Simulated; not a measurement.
**Bi2MoO6: properties at the relaxed cell**

The task, for Bi2MoO6: see how the gap depends on the functional.

Program: an electronic-structure code. Level of theory: DFT PBE, scalar-relativistic, plane waves, PAW. These are calculated values, not measurements.

**What is known from experiment.**

γ-Bi₂MoO₆ is an Aurivillius oxide in which bismuth–oxygen layers alternate along b with sheets of corner-sharing, distorted MoO₆ octahedra. Rietveld refinement of room-temperature X-ray data from an undoped, microwave-synthesised powder gives a = 5.485, b = 16.209 and c = 5.507 Å [1]. The axes are ordered as in the standard setting of Pca2₁, although the refinement itself used the monoclinic group P2₁/c.

The formal charges Bi³⁺ and Mo⁶⁺ are reflected in the photoelectron spectra of two powders, both referenced to C 1s at 284.8 eV. Solvothermal microspheres give Bi 4f₇/₂ at 159.24, Bi 4f₅/₂ at 164.53, Mo 3d₅/₂ at 232.45, Mo 3d₃/₂ at 235.60 and lattice O 1s at 530.01 eV [2]. A hydrothermal powder calcined at 400 °C gives 159.1, 164.3, 232.2, 235.5 and 529.9 eV [3]. Both spectra also contain Mo⁵⁺ components [2][3], which points to some reduction near the surface. A sputtered film gives Bi 4f₇/₂ at 156.2 eV (printed as Bi 4d) and Mo 3d₅/₂ at 229.4 eV, on a scale where C 1s falls at 282.3 eV [4]. Correcting for that offset brings both levels to within about 0.6 eV of the powders. The film's O 1s components, 1.4 eV apart, are assigned to Bi–O and Mo–O bonds [4], whereas the calcined powder's upper component is assigned to bridging hydroxyl [3].

The optical gaps quoted here differ by up to about 0.37 eV:
- 2.485 eV for the microwave-synthesised powder, from a Tauc plot assuming a direct transition [1];
- 2.74 eV for calcined powder made in ethylene glycol, and 2.78 eV for calcined nanoplates made in water, both from diffuse reflectance [3];
- 2.85 eV for a 200 nm film on soda-lime glass with Bi:Mo 64:36, from a Tauc plot assuming an indirect transition [4].

The choice of transition does not explain the film's high value, since an indirect plot normally gives the smaller gap for the same data. Composition may contribute: more power on the bismuth target moved the films' gap towards the visible [4].

The octahedra dominate the high-frequency vibrations. Raman spectra of the W-doped series at 298 K show intense bands near 793 and 850 cm⁻¹ [1], assigned to symmetric (A₁g) and asymmetric (A₂u + Eu) MoO₆ stretching. These labels belong to the centrosymmetric parent structure, not to Pca2₁. Sputtered films instead show their strongest band near 880 cm⁻¹, with others near 570 and 315 cm⁻¹ [4]. The 880 cm⁻¹ band is unusual for the γ phase, whose strongest band usually lies near 800 cm⁻¹; it may point to another bismuth molybdate in the films, which would also affect their gap. The 570 cm⁻¹ band may come from the soda-lime glass, which itself scatters in this region.

Infrared bands of hydrothermal powders lie at 558, 720, 798 and 840 cm⁻¹, the first two assigned to bending and the others to stretching [3]. A powder annealed at 300 °C gives bands at 553 and 700 cm⁻¹, the latter assigned to Mo–O stretching [5]. Stretching is the likelier origin of the 700–720 cm⁻¹ feature, which is high for a bend.

Sources

[1] "Extreme high-pressure distortion phase of Bi2MoO6 in Bi2Mo0.94W0.06O6 at ambient pressure for augmented octahedral rotations and metal-oxide charge transport" (2019, arXiv:1910.04425)
[2] "Schottky Junctions with Bi@Bi2MoO6 Core-Shell Photocatalysts toward High-Efficiency Solar N2-to-Ammonnia Conversion in Aqueous Phase" (2024, doi:10.3390/nano14090780)
[3] "Effect of Bi2MoO6 Morphology on Adsorption and Visible-Light-Driven Degradation of 2,4-Dichlorophenoxyacetic Acid" (2024, doi:10.3390/molecules29143255)
[4] "Deposition of Visible Light Active Photocatalytic Bismuth Molybdate Thin Films by Reactive Magnetron Sputtering" (2016, doi:10.3390/ma9020067)
[5] "Influence of Ag nanoparticles anchored on protonated g-C3N4–Bi2MoO6 nanocomposites for effective antibiotic and organic pollutant degradation" (2021, doi:10.1039/d1ra02800f)

This is context; the session makes no direct comparison.

### Step 1. Starting point

Symmetry: Pca2_1, No. 29, orthorhombic system. Conventional cell: a = 5.677 Å, b = 16.504 Å, c = 5.705 Å, α = 90.00°, β = 90.00°, γ = 90.00°. Bi (site symmetry 1) has 6 O at 2.21 to 2.65 Å as nearest neighbours. Bi (site symmetry 1) has 5 O at 2.21 to 2.54 Å as nearest neighbours. Mo (site symmetry 1) is surrounded by 4 O at 1.77 to 1.85 Å. Around O (site symmetry 1) lie 1 Mo at 1.77 Å. O (site symmetry 1) has 3 Bi at 2.21 to 2.38 Å as nearest neighbours. O (site symmetry 1) has 1 Mo at 1.85 Å and 2 Bi at 2.42 to 2.53 Å as nearest neighbours. O (site symmetry 1) has 1 Mo at 1.85 Å and 2 Bi at 2.42 to 2.54 Å as nearest neighbours. Only part of the 9 independent sites is listed.

As a file:

```cif
data_structure
_symmetry_space_group_name_H-M 'P 1'
_symmetry_Int_Tables_number 1
_cell_length_a 5.6773
_cell_length_b 16.5039
_cell_length_c 5.7051
_cell_angle_alpha 90.000
_cell_angle_beta 90.000
_cell_angle_gamma 90.000
_cell_volume 534.56
loop_
_atom_site_label
_atom_site_type_symbol
_atom_site_fract_x
_atom_site_fract_y
_atom_site_fract_z
_atom_site_occupancy
Bi1 Bi 0.52812 0.42400 0.93254 1
Bi2 Bi 0.47188 0.57600 0.43254 1
Bi3 Bi 0.97188 0.42400 0.43254 1
Bi4 Bi 0.02812 0.57600 0.93254 1
Bi5 Bi 0.47159 0.07610 0.93968 1
Bi6 Bi 0.52841 0.92390 0.43968 1
Bi7 Bi 0.02841 0.07610 0.43968 1
Bi8 Bi 0.97159 0.92390 0.93968 1
Mo1 Mo 0.00190 0.24989 0.97532 1
Mo2 Mo 0.99810 0.75011 0.47532 1
Mo3 Mo 0.49810 0.24989 0.47532 1
Mo4 Mo 0.50190 0.75011 0.97532 1
O1 O 0.71570 0.21632 0.27641 1
O2 O 0.28430 0.78368 0.77641 1
O3 O 0.78430 0.21632 0.77641 1
O4 O 0.21570 0.78368 0.27641 1
O5 O 0.26718 0.28359 0.29160 1
O6 O 0.73282 0.71641 0.79160 1
O7 O 0.23282 0.28359 0.79160 1
O8 O 0.76718 0.71641 0.29160 1
O9 O 0.23401 0.49936 0.22039 1
O10 O 0.76599 0.50064 0.72039 1
O11 O 0.26599 0.49936 0.72039 1
O12 O 0.73401 0.50064 0.22039 1
O13 O 0.61021 0.34928 0.57627 1
O14 O 0.38979 0.65072 0.07627 1
O15 O 0.88979 0.34928 0.07627 1
O16 O 0.11021 0.65072 0.57627 1
O17 O 0.10769 0.15031 0.08223 1
O18 O 0.89231 0.84969 0.58223 1
O19 O 0.39231 0.15031 0.58223 1
O20 O 0.60769 0.84969 0.08223 1
O21 O 0.26727 0.99979 0.22807 1
O22 O 0.73273 0.00021 0.72807 1
O23 O 0.23273 0.99979 0.72807 1
O24 O 0.76727 0.00021 0.22807 1
```

It is the result of an earlier relaxation at this level (volume 14.85 Å³/atom; gap on the mesh: 2.36 eV).

(Continued in part 2 of 3.)
